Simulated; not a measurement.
**Hg: single points about a listed cell**

A set of self-consistent runs on Hg under moves of single atoms, distortions that keep the symmetry, other functionals, to map its energy surface near the listed cell.

Computed with an electronic-structure code (DFT PBE, scalar-relativistic, plane waves, PAW, unless a step's input says otherwise).

1 further run of the same task is left out (set aside as unsound or not needed).

## (1) The structure to begin with

Symmetry: P6/mmm, No. 191, hexagonal system. Conventional cell: a = 4.540 Å, b = 4.540 Å, c = 3.870 Å, α = 90.00°, β = 90.00°, γ = 120.00°. Hg (site symmetry -6m2) has 3 Hg at 2.62 Å as nearest neighbours. Around Hg (site symmetry 6/mmm) lie 12 Hg at 3.26 Å.

As a file:

```xyz
3
Lattice="4.5400 0.0000 0.0000 -2.2700 3.9318 0.0000 0.0000 0.0000 3.8700" Properties=species:S:1:pos:R:3 pbc="T T T"
Hg    0.0000    2.6212    1.9350
Hg    0.0000    0.0000    0.0000
Hg    2.2700    1.3106    1.9350
```

The structure comes from the Crystallography Open Database.

## (2) A distortion that keeps the symmetry

Against the listed cell: strain xx, yy, zz, yz, xz, xy = -0.2, -0.2, -3.2, +0.0, +0.0, +0.0 %.

input.yaml

```yaml
crystal:
  lattice:
    - [4.5330104177, 0.0, 0.0]
    - [-2.2665052088, 3.9257021773, 0.0]
    - [0.0, 0.0, 3.7479402]
  atoms:
    - { symbol: Hg, position: [0.3333333333, 0.6666666667, 0.5] }
    - { symbol: Hg, position: [0.0, 0.0, 0.0] }
    - { symbol: Hg, position: [0.6666666667, 0.3333333333, 0.5] }
basis:
  ecutwfc: 420
kpoints:
  mp_grid: { grid: [12, 12, 12] }
hamiltonian:
  xc: pbe
scf:
  occupations: { method: gaussian, width: 0.1 }
output:
  forces: true
  stress: true
  eigenvalues: true
  populations: true
  write_density: true
  write_potential: true
  elf: true
  volumetric_format: npy
```

On the command line:

```sh
> dft run input.yaml --threads 1 --pin off --max-ram 1331MiB --backend cpu --events-out ev --progress --plain --runs-dir out
```

Standard output:

```text
Warning: RAYON_NUM_THREADS=1 ignored (pool sized by the plan → 1); use --threads N
Engine: dft, x86_64-unknown-linux-gnu
Pseudopotentials: kind: paw
Pseudopotential: Hg, paw, valence charge 20, recommended cutoff 420 eV (normal), Hg.paw
Functional definition: PBE
  parameter kappa = 0.804
  parameter beta = 0.06672455060314922
  exchange = pbe_x(kappa = kappa, mu = beta*pi^2/3)
  correlation = pbe_c(beta = beta)
Crystal: 3 atoms, lattice volume = 66.696 Å³
Basis set: ecut = 420 eV, 1303 PW (Γ), exchange–correlation on 64×64×54 points (8 copies of the dense FFT grid, shifted against one another)
Bands: 36, of which v1, the nominal top of the filled ones, is band 30 counted from 1 (29 counted from 0)
Symmetry: 24 space group operations
Space group: P6/mmm (ITA 191), of the structure as read, at distance tolerance 4.1e-5 Å
k-points: 133 of 1728
Non-local potential: Hg, projectors of the file, l = 0: 3, l = 1: 2, l = 2: 2, l = 3: 1
PAW form: soft (Blöchl's): semilocal exchange-correlation on the pseudo side does not see the compensation charge
PAW one-centre angular grid: Hg, 590 points (default); XC on 64 Gauss nodes
Initial density: superposition of atomic densities (neutral atoms: chi_scale 0, normalization atom), corrected by the library's trained network
Initial wavefunctions: pseudopotential atomic-orbital guess
Functional: x = pbe(κ = 0.804, μ = 0.2195149727645171), c = pbe(β = 0.06672455060314922)
SCF iter   1: F=—  HF=-41439.336835 eV  |F-HF|=—  |Δ(HF+E_count)|=         —  Δρ=1.75e-3  dr2=3.28e-3  ethr=1.77e-3  ⟨swp⟩=6.1  Hψ=17491  notcnv=0  defer=8
preconditioner: auto → Kerker (q_TF=auto, 2.681 Å⁻¹)  [metal: Δε(μ)=0.043 eV  Ē_g=12.023 eV  σ=0.100 eV  W_gap=0.24  n_scr=20 (ndim 8)  ℏωp=27.3 eV  f_vac=0.000  D(μ)=0.70/eV (n_scr^D=0)]
SCF iter   2: F=—  HF=-41439.339055 eV  |F-HF|=—  |Δ(HF+E_count)|=   2.22e-3  Δρ=1.02e-3  dr2=1.32e-3  ethr=5.47e-6  ⟨swp⟩=2.1  Hψ=8012  notcnv=0  defer=13
SCF iter   3: F=—  HF=-41439.338763 eV  |F-HF|=—  |Δ(HF+E_count)|=   2.92e-4  Δρ=2.77e-4  dr2=1.17e-4  ethr=2.21e-6  ⟨swp⟩=2.2  Hψ=5782  notcnv=0  defer=13
SCF iter   4: F=—  HF=-41439.338730 eV  |F-HF|=—  |Δ(HF+E_count)|=   3.26e-5  Δρ=1.11e-4  dr2=9.70e-6  ethr=1.94e-7  ⟨swp⟩=2.0  Hψ=5888  notcnv=0  defer=13
SCF iter   5: F=—  HF=-41439.338731 eV  |F-HF|=—  |Δ(HF+E_count)|=   6.39e-7  Δρ=3.28e-5  dr2=1.37e-6  ethr=1.62e-8  ⟨swp⟩=2.2  Hψ=7555  notcnv=0  defer=13
SCF iter   6: F=—  HF=-41439.338731 eV  |F-HF|=—  |Δ(HF+E_count)|=   1.20e-7  Δρ=1.14e-5  dr2=2.03e-7  ethr=2.29e-9  ⟨swp⟩=2.1  Hψ=6644  notcnv=0  defer=13
SCF iter   7: F=-41439.338731 eV  HF=-41439.338731 eV  |F-HF|=1.03e-8  |Δ(HF+E_count)|=   2.73e-8  Δρ=3.74e-6  dr2=2.06e-8  ethr=1.67e-10  ⟨swp⟩=11.3  Hψ=29511  notcnv=0
SCF 1 converged in 7 iterations: F = -41439.338731 eV  dr2 = 2.06e-8
SCF converged after 7 iterations
Free energy (F): -41439.338731 eV
Harris-Foulkes:  -41439.338731 eV  (|F-HF|=1.03e-8)
Internal energy: -41439.335256 eV  (E = F + TS)
E sigma→0 (E₀):  -41439.336993 eV
Entropy (-TS):   -0.003475 eV (-1.158 meV/atom)
Fermi energy:    16.325142 eV
--- Per-component energies (eV) ---
  E_band       = -1104.065172
  E_kinetic    = 1819.155402
  E_local      = -7466.159896  (includes V_loc(G=0)·N_el)
  E_nonlocal   = 215.378572
  E_hartree    = 3222.711144
  E_xc         = -665.184638
  E_vxc        = -792.233555  (∫ρ·V_xc dr)
  E_paw        = -29833.540690  (= ΣΔE_a)
  E_vpaw       = -1325.628119  (= ΣTr[D̂ρ^β])
  E_aug_tail   = 0.002838  (compensation charges beyond the density's cutoff)
  E_ewald      = -8731.697987
  E_smearing   = -0.003475  (= −TS)
  E_closure    = 0.000000  (closes the sum)
  Σ components = -41439.338731   (vs F -41439.338731, Δ=0.00e0)
--- Forces (eV/Å), atoms counted from 1 ---
  atom   1  Hg     0.00000000    -0.00000000     0.00000000
  atom   2  Hg     0.00000000    -0.00000000     0.00000000
  atom   3  Hg    -0.00000000     0.00000000     0.00000000
  max |Σ_I F_I| component: 1.85e-17 eV/Å
--- Stress (GPa, compression-positive) ---
       20.110005      -0.000000       0.000000
       -0.000000      20.110005       0.000000
        0.000000       0.000000       5.424467
  P = ⅓ Tr σ = 15.2148 GPa (152.148 kbar)
--- Band table (eV; the first three rows and the last of 133) ---
  k-point 0: bands = ["-99.1646", "-99.1470", "-98.6283", "-47.7284", "-47.7284", "-47.5705", "-47.5558", "-47.5558", "-47.5370", "-47.0764", "-47.0764", "-47.0709", "6.1008", "7.8475", "8.2229", "8.2229", "8.4393", "8.4393", "8.6816", "8.6816", "8.9506", "8.9506", "9.3440", "9.3440", "9.4090", "9.5080", "10.3084", "10.3084", "16.8443", "18.6383", "18.8361", "19.8438", "19.8438", "20.0519", "20.0519", "24.7250"]
  k-point 1: bands = ["-99.1646", "-99.1470", "-98.6283", "-47.7284", "-47.7284", "-47.5706", "-47.5557", "-47.5557", "-47.5371", "-47.0764", "-47.0764", "-47.0711", "6.1560", "7.8981", "8.2116", "8.2116", "8.3866", "8.3866", "8.5868", "8.5868", "9.0417", "9.0417", "9.4110", "9.4110", "9.4441", "9.5275", "10.3007", "10.3007", "16.3444", "18.8269", "18.8848", "19.8845", "19.8845", "20.1384", "20.1384", "25.1755"]
  k-point 2: bands = ["-99.1646", "-99.1470", "-98.6283", "-47.7284", "-47.7284", "-47.5709", "-47.5557", "-47.5557", "-47.5374", "-47.0764", "-47.0764", "-47.0715", "6.3083", "8.0544", "8.1472", "8.1472", "8.3083", "8.3083", "8.4308", "8.4308", "9.1869", "9.1869", "9.5416", "9.5622", "9.5622", "9.5838", "10.2802", "10.2802", "15.2758", "19.0357", "19.1385", "19.9998", "19.9998", "20.3903", "20.3903", "26.2740"]
  k-point 132: bands = ["-99.1558", "-99.1558", "-98.6283", "-47.7451", "-47.6421", "-47.6421", "-47.5557", "-47.5557", "-47.5386", "-47.0764", "-47.0764", "-47.0728", "7.0499", "7.5484", "7.6839", "7.6839", "8.6323", "8.6323", "8.8711", "8.8711", "9.4304", "9.4304", "9.7647", "9.7647", "9.7819", "9.8519", "10.7185", "13.7717", "13.7717", "14.3481", "14.3604", "16.4238", "16.4238", "25.3583", "25.9875", "25.9875"]
--- Löwdin populations: 3 sites ---
  site symbol       q [e]
     0     Hg     19.5861
     1     Hg     19.7336
     2     Hg     19.5861
  spilling = 0.018238 (of n_electrons = 60.000000)
```

Run time: 34 s. Hardware: 1 thread of an x86-64 CPU, shared host; peak memory 0.48 GiB.

Per atom:

| atom | Löwdin electrons |
| --- | --- |
| Hg1 | 19.59 |
| Hg2 | 19.73 |
| Hg3 | 19.59 |

The Löwdin counts miss 1.09 of the 60 electrons, which the atomic orbitals do not span, so they are no charges.

Density in a lattice plane of the grid's cell (edges 4.53 and 4.53 Å, at 0.500 of the third edge), which holds Hg.

Values in e/Å³, 12 rows by 12 columns:
```
 0.07  0.08  0.11  0.22  0.49  0.84  0.83  0.48  0.22  0.11  0.08  0.07
 0.08  0.11  0.25  0.86  3.01  4.53  2.88  0.82  0.24  0.11  0.08  0.08
 0.12  0.22  0.86  4.75 10.66 10.47  4.57  0.85  0.22  0.13  0.11  0.11
 0.23  0.49  3.01 10.66 16.03 10.58  3.09  0.52  0.23  0.22  0.24  0.22
 0.36  0.84  4.53 10.47 10.58  4.78  1.02  0.40  0.52  0.85  0.82  0.48
 0.44  0.83  2.88  4.57  3.09  1.02  0.50  1.02  3.09  4.57  2.88  0.83
 0.36  0.48  0.82  0.85  0.52  0.40  1.02  4.78 10.58 10.47  4.53  0.84
 0.23  0.22  0.24  0.22  0.23  0.52  3.09 10.58 16.03 10.66  3.01  0.49
 0.12  0.11  0.11  0.13  0.22  0.85  4.57 10.47 10.66  4.75  0.86  0.22
 0.08  0.08  0.08  0.11  0.24  0.82  2.88  4.53  3.01  0.86  0.25  0.11
 0.07  0.07  0.08  0.11  0.22  0.48  0.83  0.84  0.49  0.22  0.11  0.08
 0.07  0.07  0.08  0.12  0.23  0.36  0.44  0.36  0.23  0.12  0.08  0.07
```
Columns run along the first of these edges and rows up along the second, over one cell in 12 and 12 even steps from the bottom left corner. Atoms in the plane (fractional): Hg at (0.33, 0.67), Hg at (0.67, 0.33).

ELF in the same plane.

Ten even steps from ' ' (0.07) to '@' (0.74):
```
          ..::::::::::--::::::::::....          
        ..::::------======----::::::..          
    ....::----==++++++++++==----::::..          
  ....::--==++++********++++==--::::..          
....::--==++****##%%##****++==--::::............
::::::--++**##%%@@@@%%**++==--::::::::::::::::::
::::--==++**##@@@@%%##**++==--::::::::::::::::::
::::--==****##%%%%##**++==--::::::------------::
::::--++++****##****++==--::::--======++====--::
::::--==++++**++++==----::----==++++**++++==--::
::::--====++======--::::--==++****##****++++--::
::::------------::::::--==++**##%%%%##****==--::
::::::::::::::::::::--==++**##%%@@@@##**++==--::
::::::::::::::::::::--==++**%%@@@@%%##**++--::::
..............::::--==++****##%%##****++==--::..
            ..::::--==++++********++++==--::....
            ..::::----==++++++++++==----::....  
            ..::::::----======------::::..      
            ....::::::::::--::::::::::..        
            ..::::::::::::::::::::::..          
```
Columns run along the first of these edges and rows up along the second, over one cell in 24 and 20 even steps from the bottom left corner. Atoms in the plane (fractional): Hg at (0.33, 0.67), Hg at (0.67, 0.33).

Both are smooth fields of the valence electrons: close to the nuclei they are not physical.

## (3) Another functional, on a distorted cell: LDA

The change: strain xx, yy, zz, yz, xz, xy = +3.7, +3.7, +3.7, +0.0, +0.0, +0.0 %.

input.yaml

```yaml
crystal:
  lattice:
    - [4.7087084959, 0.0, 0.0]
    - [-2.3543542479, 4.0778611764, 0.0]
    - [0.0, 0.0, 4.0138092]
  atoms:
    - { symbol: Hg, position: [0.3333333333, 0.6666666667, 0.5] }
    - { symbol: Hg, position: [0.0, 0.0, 0.0] }
    - { symbol: Hg, position: [0.6666666667, 0.3333333333, 0.5] }
basis:
  ecutwfc: 420
kpoints:
  mp_grid: { grid: [12, 12, 12] }
hamiltonian:
  xc: lda
scf:
  occupations: { method: gaussian, width: 0.1 }
output:
  forces: true
  stress: true
  eigenvalues: true
```

On the command line:

```sh
> dft run input.yaml --threads 1 --pin off --max-ram 1331MiB --backend cpu --events-out ev --progress --plain --runs-dir out
```

Standard output, cut to the lines that bear on the results:

```text
Warning: RAYON_NUM_THREADS=1 ignored (pool sized by the plan → 1); use --threads N
[...]
Pseudopotentials: kind: paw
Pseudopotential: Hg, paw, valence charge 20, recommended cutoff 420 eV (normal), Hg.paw
Functional definition: SPW92
[...]
Crystal: 3 atoms, lattice volume = 77.071 Å³
Basis set: ecut = 420 eV, 1507 PW (Γ)
Bands: 36, of which v1, the nominal top of the filled ones, is band 30 counted from 1 (29 counted from 0)
Symmetry: 24 space group operations
Space group: P6/mmm (ITA 191), of the structure as read, at distance tolerance 4.3e-5 Å
k-points: 133 of 1728
[...]
SCF iter   1: F=—  HF=-40566.875254 eV  |F-HF|=—  |Δ(HF+E_count)|=         —  Δρ=4.90e-3  dr2=1.38e-2  ethr=1.77e-3  ⟨swp⟩=6.1  Hψ=17515  notcnv=0  defer=3
[...]
SCF iter   7: F=-40566.872334 eV  HF=-40566.872334 eV  |F-HF|=1.45e-8  |Δ(HF+E_count)|=   4.15e-8  Δρ=4.41e-6  dr2=2.75e-8  ethr=1.67e-10  ⟨swp⟩=7.7  Hψ=18928  notcnv=0
[...]
SCF converged after 7 iterations
Free energy (F): -40566.872334 eV
[...]
E sigma→0 (E₀):  -40566.870049 eV
Entropy (-TS):   -0.004570 eV (-1.523 meV/atom)
Fermi energy:    12.951698 eV
[...]
--- Forces (eV/Å), atoms counted from 1 ---
  atom   1  Hg     0.00000000    -0.00000000     0.00000000
  atom   2  Hg    -0.00000000     0.00000000     0.00000000
  atom   3  Hg    -0.00000000     0.00000000     0.00000000
[...]
--- Stress (GPa, compression-positive) ---
        1.158913       0.000000       0.000000
        0.000000       1.158913       0.000000
        0.000000       0.000000      -3.636527
  P = ⅓ Tr σ = -0.4396 GPa (-4.396 kbar)
--- Band table (eV; the first three rows and the last of 133) ---
[...]
```

Wall time 26 s (1 thread of an x86-64 CPU, shared host); peak memory 0.51 GiB.

## (4) A single atom displaced

Against the listed cell: atom 1 (Hg) moved by 0.15 Å.

input.yaml

```yaml
crystal:
  lattice:
    - [4.5400020208, 0.0, 0.0]
    - [-2.2700010104, 3.9317570832, 0.0]
    - [0.0, 0.0, 3.87]
  atoms:
    - { symbol: Hg, position: [0.3663729662, 0.6666666667, 0.5] }
    - { symbol: Hg, position: [0.0, 0.0, 0.0] }
    - { symbol: Hg, position: [0.6666666667, 0.3333333333, 0.5] }
basis:
  ecutwfc: 420
kpoints:
  mp_grid: { grid: [9, 9, 10] }
hamiltonian:
  xc: pbe
scf:
  occupations: { method: gaussian, width: 0.1 }
output:
  forces: true
  stress: true
  eigenvalues: true
  populations: true
```

On the command line:

```sh
> dft run input.yaml --threads 1 --pin off --max-ram 1331MiB --backend cpu --events-out ev --progress --plain --runs-dir out
```

Standard output:

```text
Warning: RAYON_NUM_THREADS=1 ignored (pool sized by the plan → 1); use --threads N
Engine: dft, x86_64-unknown-linux-gnu
Pseudopotentials: kind: paw
Pseudopotential: Hg, paw, valence charge 20, recommended cutoff 420 eV (normal), Hg.paw
Functional definition: PBE
  parameter kappa = 0.804
  parameter beta = 0.06672455060314922
  exchange = pbe_x(kappa = kappa, mu = beta*pi^2/3)
  correlation = pbe_c(beta = beta)
Crystal: 3 atoms, lattice volume = 69.080 Å³
Basis set: ecut = 420 eV, 1351 PW (Γ), exchange–correlation on 64×64×54 points (8 copies of the dense FFT grid, shifted against one another)
Bands: 36, of which v1, the nominal top of the filled ones, is band 30 counted from 1 (29 counted from 0)
Symmetry: 2 space group operations
Space group: Pm (ITA 6), of the structure as read, at distance tolerance 4.1e-5 Å
k-points: 246 of 810 (time reversal used)
Non-local potential: Hg, projectors of the file, l = 0: 3, l = 1: 2, l = 2: 2, l = 3: 1
PAW form: soft (Blöchl's): semilocal exchange-correlation on the pseudo side does not see the compensation charge
PAW one-centre angular grid: Hg, 590 points (default); XC on 64 Gauss nodes
Initial density: superposition of atomic densities (neutral atoms: chi_scale 0, normalization atom), corrected by the library's trained network
Initial wavefunctions: pseudopotential atomic-orbital guess
Functional: x = pbe(κ = 0.804, μ = 0.2195149727645171), c = pbe(β = 0.06672455060314922)
SCF iter   1: F=—  HF=-41439.284172 eV  |F-HF|=—  |Δ(HF+E_count)|=         —  Δρ=1.76e-3  dr2=3.14e-3  ethr=1.77e-3  ⟨swp⟩=6.0  Hψ=32481  notcnv=0  defer=4
preconditioner: auto → Kerker (q_TF=auto, 2.665 Å⁻¹)  [metal: Δε(μ)=0.026 eV  Ē_g=11.845 eV  σ=0.100 eV  W_gap=0.14  n_scr=20 (ndim 8)  ℏωp=26.8 eV  f_vac=0.001  D(μ)=1.10/eV (n_scr^D=8)]
SCF iter   2: F=—  HF=-41439.286697 eV  |F-HF|=—  |Δ(HF+E_count)|=   2.52e-3  Δρ=9.92e-4  dr2=1.18e-3  ethr=5.24e-6  ⟨swp⟩=2.0  Hψ=14810  notcnv=0  defer=10
SCF iter   3: F=—  HF=-41439.286468 eV  |F-HF|=—  |Δ(HF+E_count)|=   2.29e-4  Δρ=2.78e-4  dr2=1.19e-4  ethr=1.97e-6  ⟨swp⟩=2.3  Hψ=10698  notcnv=0  defer=10
SCF iter   4: F=—  HF=-41439.286437 eV  |F-HF|=—  |Δ(HF+E_count)|=   3.02e-5  Δρ=1.06e-4  dr2=8.24e-6  ethr=1.98e-7  ⟨swp⟩=2.0  Hψ=10752  notcnv=0  defer=10
Error: SIGTERM received: cancelled by the caller after 4 completed SCF iterations
```

Wall time 37 s (1 thread of an x86-64 CPU, shared host).

It was stopped at the time limit.

## (5) All points side by side

| step | case | energy (meV/atom) | pressure (GPa) | largest force (eV/Å) | gap on the mesh (eV) |
| --- | --- | --- | --- | --- | --- |
| 2 | a distortion that keeps the symmetry | +0.0 | 15.2 | 0.00 | 0.00 |
| 3 | another functional, on a distorted cell: LDA | n/a | -0.4 | 0.00 | 0.00 |
| 4 | a single atom displaced | timeout |  |  |  |

Energies are counted from step 2, with the smearing taken to zero. Other atoms or functionals have another zero of energy (n/a). A gap of 0.00 means none on the mesh at this level.

**Reading.** The runs treat Hg without spin-orbit coupling.
